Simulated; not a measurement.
# TaRu: a frozen normal mode

This session takes TaRu and sets out to trace the energy along mode 10.

Computed with an electronic-structure code (DFT PBEsol, scalar-relativistic, plane waves, PAW, unless a step's input says otherwise).

4 further runs of the same task are left out: 4 set aside as unsound or not needed. Runs told in other sessions of the task aren't counted.

### Step 1. The starting structure

The structure is cubic, space group Pm-3m (No. 221). The conventional cell has a = 3.140 Å, b = 3.140 Å, c = 3.140 Å, α = 90.00°, β = 90.00°, γ = 90.00°. Ta (site symmetry m-3m) is surrounded by 8 Ru at 2.72 Å. Ru (site symmetry m-3m) is surrounded by 8 Ta at 2.72 Å.

Coordinates:

```cif
data_structure
_symmetry_space_group_name_H-M 'P 1'
_symmetry_Int_Tables_number 1
_cell_length_a 4.4404
_cell_length_b 4.4404
_cell_length_c 4.4404
_cell_angle_alpha 60.000
_cell_angle_beta 60.000
_cell_angle_gamma 60.000
_cell_volume 61.91
loop_
_atom_site_label
_atom_site_type_symbol
_atom_site_fract_x
_atom_site_fract_y
_atom_site_fract_z
_atom_site_occupancy
Ta1 Ta 0.25000 0.25000 0.25000 1
Ta2 Ta 0.75000 0.75000 0.75000 1
Ru1 Ru 0.00000 0.00000 0.00000 1
Ru2 Ru 0.50000 0.50000 0.50000 1
```

It is built from the cell relaxed beforehand with the same method (15.48 Å³/atom).

### Step 2. The reference cell

The cell is repeated 2 times, 4 atoms in all. The reference gives a free energy of -31247.0682 eV, pressure 0.04 GPa, largest force 0.000 eV/Å and gap on the mesh none (metal). It was computed beforehand with the settings of the runs below.

### Step 3. The scan: a frozen normal mode

Mode 10 of the phonon run on this cell, counted from the lowest, is frozen in: each atom moves by x times its row below, so x is the largest displacement.

```
atom     ux      uy     uz
 Ta1  0.000  -0.559  0.000
 Ta2  0.000  -0.559  0.000
 Ru3  0.000   1.000  0.000
 Ru4  0.000   1.000  0.000
```

### Step 4. x = -0.200 Å

input.yaml

```yaml
crystal:
  lattice:
    - [-3.139806798, 0.0, -3.139806798]
    - [0.0, -3.139806798, -3.139806798]
    - [-3.139806798, -3.139806798, 0.0]
  atoms:
    - { symbol: Ta, position: [0.267789586, 0.232210414, 0.232210414] }
    - { symbol: Ta, position: [0.767789586, 0.732210414, 0.732210414] }
    - { symbol: Ru, position: [-0.0318490934, 0.0318490934, 0.0318490934] }
    - { symbol: Ru, position: [0.4681509066, 0.5318490934, 0.5318490934] }
basis:
  ecutwfc: 420
kpoints:
  mp_grid: { grid: [16, 16, 16] }
hamiltonian:
  xc: pbesol
scf:
  occupations: { method: gaussian, width: 0.15 }
output:
  forces: true
  stress: true
  eigenvalues: true
  write_density: true
  write_potential: true
  elf: true
  volumetric_format: npy
```

On the command line:

```console
$ dft run input.yaml --threads 2 --pin off --max-ram 5120MiB --backend cpu --events-out ev --progress --plain --runs-dir out
```

Output (excerpt; [...] marks lines left out):

```text
Warning: RAYON_NUM_THREADS=2 ignored (pool sized by the plan → 2); use --threads N
[...]
Pseudopotentials: kind: paw
Pseudopotential: Ta, paw, valence charge 13, recommended cutoff 420 eV (normal), Ta.paw
Pseudopotential: Ru, paw, valence charge 16, recommended cutoff 420 eV (normal), Ru.paw
Functional definition: PBEsol
[...]
Crystal: 4 atoms, lattice volume = 61.907 Å³
Basis set: ecut = 420 eV, 1243 PW (Γ), exchange–correlation on 60×60×60 points (8 copies of the dense FFT grid, shifted against one another)
Bands: 35, of which v1, the nominal top of the filled ones, is band 29 counted from 1 (28 counted from 0)
Symmetry: 16 space group operations
Space group: P4mm (ITA 99), of the structure as read, at distance tolerance 4.0e-5 Å
k-points: 349 of 4096 (time reversal used)
[...]
SCF iter   1: F=—  HF=-31246.570413 eV  |F-HF|=—  |Δ(HF+E_count)|=         —  Δρ=2.08e-2  dr2=4.32e-1  ethr=1.77e-3  ⟨swp⟩=5.0  Hψ=43895  notcnv=0
[...]
SCF iter   6: F=-31246.523879 eV  HF=-31246.523879 eV  |F-HF|=3.49e-8  |Δ(HF+E_count)|=   4.58e-7  Δρ=8.10e-6  dr2=5.03e-8  ethr=1.72e-10  ⟨swp⟩=9.1  Hψ=87715  notcnv=0
[...]
SCF converged after 6 iterations
Free energy (F): -31246.523879 eV
[...]
E sigma→0 (E₀):  -31246.495411 eV
Entropy (-TS):   -0.056936 eV (-14.234 meV/atom)
Fermi energy:    21.915106 eV
[...]
--- Forces (eV/Å), atoms counted from 1 ---
  atom   1  Ta     0.00000000    -1.86283955    -0.00000000
  atom   2  Ta     0.00000000    -1.86283955    -0.00000000
  atom   3  Ru     0.00000000     1.86273293     0.00000000
  atom   4  Ru     0.00000000     1.86273293     0.00000000
[...]
--- Stress (GPa, compression-positive) ---
       10.893123       0.000000       0.000000
        0.000000       0.836435       0.000000
        0.000000       0.000000      10.893123
  P = ⅓ Tr σ = 7.5409 GPa (75.409 kbar)
--- Band table (eV; the first three rows and the last of 349) ---
[...]
```

Wall time 29 s (2 threads of AMD EPYC 7R43 (Zen 3), shared host); peak memory 0.81 GiB.

Density in a lattice plane of the grid's cell (edges 4.44 and 4.44 Å, at 0.032 of the third edge), which holds Ru.

Ten even steps from '0' (0.21 e/Å³) to '9' (10.00 e/Å³):
```
886420000000000000001368
565310000000000000000124
232210000000000000000001
001000000000000000000000
000000000000000000000000
000000000000000000000000
000000000000000000000000
000000000000000000000000
000000000000000000000000
000000000000000000000000
000000000000000000000000
000000111000000000000000
000001111100000000000000
000000112110000000000000
000000011110000000011110
100000001110000000123332
421000000000000000134666
752100000000000000135899
985200000000000000025799
996310000000000000013689
```
Columns run along the first of these edges and rows up along the second, over one cell in 24 and 20 even steps from the bottom left corner. Atoms in the plane (fractional): Ru at (0.97, 0.03).

ELF in the same plane.

Values, 12 rows by 12 columns:
```
0.66 0.68 0.53 0.26 0.34 0.38 0.36 0.37 0.38 0.30 0.33 0.63
0.48 0.53 0.39 0.24 0.30 0.32 0.26 0.25 0.28 0.32 0.26 0.29
0.25 0.26 0.25 0.25 0.31 0.28 0.19 0.18 0.19 0.22 0.29 0.29
0.34 0.31 0.30 0.32 0.36 0.30 0.18 0.17 0.20 0.18 0.22 0.33
0.32 0.27 0.24 0.24 0.29 0.32 0.23 0.17 0.19 0.19 0.18 0.27
0.29 0.18 0.20 0.23 0.18 0.22 0.30 0.26 0.22 0.21 0.23 0.29
0.35 0.18 0.26 0.46 0.39 0.19 0.24 0.39 0.36 0.32 0.33 0.38
0.40 0.26 0.25 0.52 0.61 0.40 0.19 0.35 0.39 0.31 0.30 0.34
0.32 0.34 0.23 0.39 0.58 0.53 0.26 0.28 0.34 0.32 0.42 0.40
0.59 0.36 0.32 0.23 0.34 0.39 0.25 0.25 0.33 0.44 0.64 0.66
0.55 0.62 0.34 0.31 0.21 0.18 0.18 0.25 0.33 0.43 0.66 0.45
0.29 0.66 0.48 0.30 0.35 0.29 0.27 0.33 0.35 0.31 0.61 0.55
```
Columns run along the first of these edges and rows up along the second, over one cell in 12 and 12 even steps from the bottom left corner. Atoms in the plane (fractional): Ru at (0.97, 0.03).

Both are smooth fields of the valence electrons: close to the nuclei they are not physical.

The highest ELF values outside the cores: 0.47 between the atoms, 1.6 Å from Ru.

### Step 5. Point x = 0.150 Å

input.yaml

```yaml
crystal:
  lattice:
    - [-3.139806798, 0.0, -3.139806798]
    - [0.0, -3.139806798, -3.139806798]
    - [-3.139806798, -3.139806798, 0.0]
  atoms:
    - { symbol: Ta, position: [0.2366578105, 0.2633421895, 0.2633421895] }
    - { symbol: Ta, position: [0.7366578105, 0.7633421895, 0.7633421895] }
    - { symbol: Ru, position: [0.0238868201, -0.0238868201, -0.0238868201] }
    - { symbol: Ru, position: [0.5238868201, 0.4761131799, 0.4761131799] }
basis:
  ecutwfc: 420
kpoints:
  mp_grid: { grid: [16, 16, 16] }
hamiltonian:
  xc: pbesol
scf:
  occupations: { method: gaussian, width: 0.15 }
output:
  forces: true
  stress: true
  eigenvalues: true
```

On the command line:

```console
$ dft run input.yaml --threads 2 --pin off --max-ram 5120MiB --backend cpu --events-out ev --progress --plain --runs-dir out
```

Output (excerpt; [...] marks lines left out):

```text
[...]
SCF converged after 7 iterations
Free energy (F): -31246.774990 eV
[...]
E sigma→0 (E₀):  -31246.744579 eV
Entropy (-TS):   -0.060823 eV (-15.206 meV/atom)
Fermi energy:    21.976776 eV
[...]
--- Forces (eV/Å), atoms counted from 1 ---
  atom   1  Ta    -0.00000000     1.34800915     0.00000000
  atom   2  Ta    -0.00000000     1.34800915     0.00000000
  atom   3  Ru    -0.00000000    -1.34794484     0.00000000
  atom   4  Ru    -0.00000000    -1.34794484    -0.00000000
[...]
--- Stress (GPa, compression-positive) ---
        6.000012       0.000000      -0.000000
        0.000000       0.720473       0.000000
       -0.000000       0.000000       6.000012
  P = ⅓ Tr σ = 4.2402 GPa (42.402 kbar)
--- Band table (eV; the first three rows and the last of 349) ---
[...]
```

Wall time 22 s (2 threads of AMD EPYC 7R43 (Zen 3), shared host); peak memory 0.82 GiB.

### Step 6. At x = -0.100 Å

input.yaml

```yaml
crystal:
  lattice:
    - [-3.139806798, 0.0, -3.139806798]
    - [0.0, -3.139806798, -3.139806798]
    - [-3.139806798, -3.139806798, 0.0]
  atoms:
    - { symbol: Ta, position: [0.258894793, 0.241105207, 0.241105207] }
    - { symbol: Ta, position: [0.758894793, 0.741105207, 0.741105207] }
    - { symbol: Ru, position: [-0.0159245467, 0.0159245467, 0.0159245467] }
    - { symbol: Ru, position: [0.4840754533, 0.5159245467, 0.5159245467] }
basis:
  ecutwfc: 420
kpoints:
  mp_grid: { grid: [16, 16, 16] }
hamiltonian:
  xc: pbesol
scf:
  occupations: { method: gaussian, width: 0.15 }
output:
  forces: true
  stress: true
  eigenvalues: true
```

On the command line:

```console
$ dft run input.yaml --threads 2 --pin off --max-ram 5120MiB --backend cpu --events-out ev --progress --plain --runs-dir out
```

Output (excerpt; [...] marks lines left out):

```text
Warning: RAYON_NUM_THREADS=2 ignored (pool sized by the plan → 2); use --threads N
[...]
Pseudopotentials: kind: paw
Pseudopotential: Ta, paw, valence charge 13, recommended cutoff 420 eV (normal), Ta.paw
Pseudopotential: Ru, paw, valence charge 16, recommended cutoff 420 eV (normal), Ru.paw
Functional definition: PBEsol
[...]
Crystal: 4 atoms, lattice volume = 61.907 Å³
Basis set: ecut = 420 eV, 1243 PW (Γ), exchange–correlation on 60×60×60 points (8 copies of the dense FFT grid, shifted against one another)
Bands: 35, of which v1, the nominal top of the filled ones, is band 29 counted from 1 (28 counted from 0)
Symmetry: 16 space group operations
Space group: P4mm (ITA 99), of the structure as read, at distance tolerance 4.0e-5 Å
k-points: 349 of 4096 (time reversal used)
[...]
SCF iter   1: F=—  HF=-31246.970678 eV  |F-HF|=—  |Δ(HF+E_count)|=         —  Δρ=1.63e-2  dr2=2.54e-1  ethr=1.77e-3  ⟨swp⟩=5.0  Hψ=43203  notcnv=0
[...]
SCF iter   7: F=-31246.943927 eV  HF=-31246.943927 eV  |F-HF|=2.36e-8  |Δ(HF+E_count)|=   2.64e-8  Δρ=5.25e-6  dr2=2.98e-8  ethr=1.72e-10  ⟨swp⟩=4.6  Hψ=40179  notcnv=0
[...]
SCF converged after 7 iterations
Free energy (F): -31246.943927 eV
[...]
E sigma→0 (E₀):  -31246.910958 eV
Entropy (-TS):   -0.065936 eV (-16.484 meV/atom)
Fermi energy:    22.023647 eV
[...]
--- Forces (eV/Å), atoms counted from 1 ---
  atom   1  Ta     0.00000000    -0.82956686    -0.00000000
  atom   2  Ta     0.00000000    -0.82956686    -0.00000000
  atom   3  Ru     0.00000000     0.82952591    -0.00000000
  atom   4  Ru     0.00000000     0.82952591    -0.00000000
[...]
--- Stress (GPa, compression-positive) ---
        2.705351       0.000000      -0.000000
        0.000000       0.284191       0.000000
       -0.000000       0.000000       2.705351
  P = ⅓ Tr σ = 1.8983 GPa (18.983 kbar)
--- Band table (eV; the first three rows and the last of 349) ---
[...]
```

Run time: 20 s. Hardware: 2 threads of AMD EPYC 7R43 (Zen 3), shared host; peak memory 0.82 GiB.

### Step 7. x = 0.050 Å

input.yaml

```yaml
crystal:
  lattice:
    - [-3.139806798, 0.0, -3.139806798]
    - [0.0, -3.139806798, -3.139806798]
    - [-3.139806798, -3.139806798, 0.0]
  atoms:
    - { symbol: Ta, position: [0.2455526035, 0.2544473965, 0.2544473965] }
    - { symbol: Ta, position: [0.7455526035, 0.7544473965, 0.7544473965] }
    - { symbol: Ru, position: [0.0079622734, -0.0079622734, -0.0079622734] }
    - { symbol: Ru, position: [0.5079622734, 0.4920377266, 0.4920377266] }
basis:
  ecutwfc: 420
kpoints:
  mp_grid: { grid: [16, 16, 16] }
hamiltonian:
  xc: pbesol
scf:
  occupations: { method: gaussian, width: 0.15 }
output:
  forces: true
  stress: true
  eigenvalues: true
```

On the command line:

```console
$ dft run input.yaml --threads 2 --pin off --max-ram 5120MiB --backend cpu --events-out ev --progress --plain --runs-dir out
```

Output (excerpt; [...] marks lines left out):

```text
[...]
SCF converged after 7 iterations
Free energy (F): -31247.038063 eV
[...]
E sigma→0 (E₀):  -31247.003423 eV
Entropy (-TS):   -0.069281 eV (-17.320 meV/atom)
Fermi energy:    22.053845 eV
[...]
--- Forces (eV/Å), atoms counted from 1 ---
  atom   1  Ta    -0.00000000     0.39056696     0.00000000
  atom   2  Ta    -0.00000000     0.39056696    -0.00000000
  atom   3  Ru     0.00000000    -0.39054964     0.00000000
  atom   4  Ru     0.00000000    -0.39054964     0.00000000
[...]
--- Stress (GPa, compression-positive) ---
        0.719327       0.000000      -0.000000
        0.000000       0.078806       0.000000
        0.000000       0.000000       0.719327
  P = ⅓ Tr σ = 0.5058 GPa (5.058 kbar)
--- Band table (eV; the first three rows and the last of 349) ---
[...]
```

Wall time 20 s (2 threads of AMD EPYC 7R43 (Zen 3), shared host); peak memory 0.81 GiB.

### Step 8. Point x = 0.175 Å

input.yaml

```yaml
crystal:
  lattice:
    - [-3.139806798, 0.0, -3.139806798]
    - [0.0, -3.139806798, -3.139806798]
    - [-3.139806798, -3.139806798, 0.0]
  atoms:
    - { symbol: Ta, position: [0.2344341123, 0.2655658877, 0.2655658877] }
    - { symbol: Ta, position: [0.7344341123, 0.7655658877, 0.7655658877] }
    - { symbol: Ru, position: [0.0278679567, -0.0278679567, -0.0278679567] }
    - { symbol: Ru, position: [0.5278679567, 0.4721320433, 0.4721320433] }
basis:
  ecutwfc: 420
kpoints:
  mp_grid: { grid: [16, 16, 16] }
hamiltonian:
  xc: pbesol
scf:
  occupations: { method: gaussian, width: 0.15 }
output:
  forces: true
  stress: true
  eigenvalues: true
  write_density: true
  write_potential: true
  elf: true
  volumetric_format: npy
```

On the command line:

```console
$ dft run input.yaml --threads 2 --pin off --max-ram 5120MiB --backend cpu --events-out ev --progress --plain --runs-dir out
```

Output (excerpt; [...] marks lines left out):

```text
Warning: RAYON_NUM_THREADS=2 ignored (pool sized by the plan → 2); use --threads N
[...]
Pseudopotentials: kind: paw
Pseudopotential: Ta, paw, valence charge 13, recommended cutoff 420 eV (normal), Ta.paw
Pseudopotential: Ru, paw, valence charge 16, recommended cutoff 420 eV (normal), Ru.paw
Functional definition: PBEsol
[...]
Crystal: 4 atoms, lattice volume = 61.907 Å³
Basis set: ecut = 420 eV, 1243 PW (Γ), exchange–correlation on 60×60×60 points (8 copies of the dense FFT grid, shifted against one another)
Bands: 35, of which v1, the nominal top of the filled ones, is band 29 counted from 1 (28 counted from 0)
Symmetry: 16 space group operations
Space group: P4mm (ITA 99), of the structure as read, at distance tolerance 4.0e-5 Å
k-points: 349 of 4096 (time reversal used)
[...]
SCF iter   1: F=—  HF=-31246.700904 eV  |F-HF|=—  |Δ(HF+E_count)|=         —  Δρ=1.98e-2  dr2=3.88e-1  ethr=1.77e-3  ⟨swp⟩=5.0  Hψ=43599  notcnv=0
[...]
SCF iter   7: F=-31246.659551 eV  HF=-31246.659551 eV  |F-HF|=1.58e-8  |Δ(HF+E_count)|=   2.32e-8  Δρ=4.31e-6  dr2=1.92e-8  ethr=1.72e-10  ⟨swp⟩=8.9  Hψ=74497  notcnv=0
[...]
SCF converged after 7 iterations
Free energy (F): -31246.659551 eV
[...]
E sigma→0 (E₀):  -31246.630189 eV
Entropy (-TS):   -0.058724 eV (-14.681 meV/atom)
Fermi energy:    21.947202 eV
[...]
--- Forces (eV/Å), atoms counted from 1 ---
  atom   1  Ta    -0.00000000     1.61408604     0.00000000
  atom   2  Ta    -0.00000000     1.61408604     0.00000000
  atom   3  Ru    -0.00000000    -1.61403087    -0.00000000
  atom   4  Ru    -0.00000000    -1.61403087    -0.00000000
[...]
--- Stress (GPa, compression-positive) ---
        8.240028       0.000000      -0.000000
        0.000000       0.835183       0.000000
       -0.000000       0.000000       8.240028
  P = ⅓ Tr σ = 5.7717 GPa (57.717 kbar)
--- Band table (eV; the first three rows and the last of 349) ---
[...]
```

Wall time 30 s (2 threads of AMD EPYC 7R43 (Zen 3), shared host); peak memory 0.81 GiB.

Density in a lattice plane of the grid's cell (edges 4.44 and 4.44 Å, at 0.266 of the third edge), which holds Ta.

Ten even steps from '0' (0.22 e/Å³) to '9' (4.47 e/Å³):
```
000000000000000000000000
000000000000000000000000
000000000000000000000000
000000000000000000000000
000000000000000000000000
000000000001111000000000
000000000011222100000000
000000000011344321000000
000000000001345432100000
011211000001234442100000
124544210000112332100000
146888642000001111100000
147999985200000000000000
137998898520000000000000
025898799731000000000000
002589999852000000000000
000257899752000000000000
000013566531000000000000
000000122211000000000000
000000000000000000000000
```
Columns run along the first of these edges and rows up along the second, over one cell in 24 and 20 even steps from the bottom left corner. Atoms in the plane (fractional): Ta at (0.23, 0.27).

ELF in the same plane.

Ten even steps from ' ' (0.07) to '@' (0.72):
```
::----------::::........::::--------::::::::::::
::::::--======----::::::----======--::::::::----
::::::::--======------------======----::::::----
::::::::--====------------------====----::::::::
--::::----====--::::::::--::::::----==------::--
--------======--::::::--------::::::--======----
==========++====::::::--==++==--::::::==++++====
----------======--::::--++****++==::::--==++==--
::::::::::::--====------++**####++==----====--::
::--======--::::--------==++******++------==--::
--++##%%%%##++--::--------====++++==------==::::
==##@@@@@@@@@@##==::----------------------==--::
==%%@@%%**++##@@%%++--::----::::....::::------::
--##@@%%--  ..**@@%%++::::----::::..::::--==--::
::++@@@@++..  ::##@@##==::--====--------======::
::::**@@@@**--==##@@@@++::::--============++==--
--..::**%%@@%%%%@@@@@@**::..--==================
==::..::==##@@@@@@@@%%++::..::--====--------====
----::....::==******++--....::--==----::::::----
--------::......::::::......::--------::::::::::
```
Columns run along the first of these edges and rows up along the second, over one cell in 24 and 20 even steps from the bottom left corner. Atoms in the plane (fractional): Ta at (0.23, 0.27).

Both are smooth fields of the valence electrons: close to the nuclei they are not physical.

The highest ELF values outside the cores: 0.47 between the atoms, 1.6 Å from Ru.

### Step 9. x = 0.125 Å

input.yaml

```yaml
crystal:
  lattice:
    - [-3.139806798, 0.0, -3.139806798]
    - [0.0, -3.139806798, -3.139806798]
    - [-3.139806798, -3.139806798, 0.0]
  atoms:
    - { symbol: Ta, position: [0.2388815088, 0.2611184912, 0.2611184912] }
    - { symbol: Ta, position: [0.7388815088, 0.7611184912, 0.7611184912] }
    - { symbol: Ru, position: [0.0199056834, -0.0199056834, -0.0199056834] }
    - { symbol: Ru, position: [0.5199056834, 0.4800943166, 0.4800943166] }
basis:
  ecutwfc: 420
kpoints:
  mp_grid: { grid: [16, 16, 16] }
hamiltonian:
  xc: pbesol
scf:
  occupations: { method: gaussian, width: 0.15 }
output:
  forces: true
  stress: true
  eigenvalues: true
```

On the command line:

```console
$ dft run input.yaml --threads 2 --pin off --max-ram 5120MiB --backend cpu --events-out ev --progress --plain --runs-dir out
```

Output (excerpt; [...] marks lines left out):

```text
[...]
SCF converged after 7 iterations
Free energy (F): -31246.869617 eV
[...]
E sigma→0 (E₀):  -31246.838051 eV
Entropy (-TS):   -0.063132 eV (-15.783 meV/atom)
Fermi energy:    22.002255 eV
[...]
--- Forces (eV/Å), atoms counted from 1 ---
  atom   1  Ta    -0.00000000     1.08139624    -0.00000000
  atom   2  Ta    -0.00000000     1.08139624    -0.00000000
  atom   3  Ru    -0.00000000    -1.08134504    -0.00000000
  atom   4  Ru    -0.00000000    -1.08134504    -0.00000000
[...]
--- Stress (GPa, compression-positive) ---
        4.170314       0.000000       0.000000
        0.000000       0.503369       0.000000
        0.000000       0.000000       4.170314
  P = ⅓ Tr σ = 2.9480 GPa (29.480 kbar)
--- Band table (eV; the first three rows and the last of 349) ---
[...]
```

Wall time 21 s (2 threads of AMD EPYC 7R43 (Zen 3), shared host); peak memory 0.79 GiB.

[end of part 1 of 2]
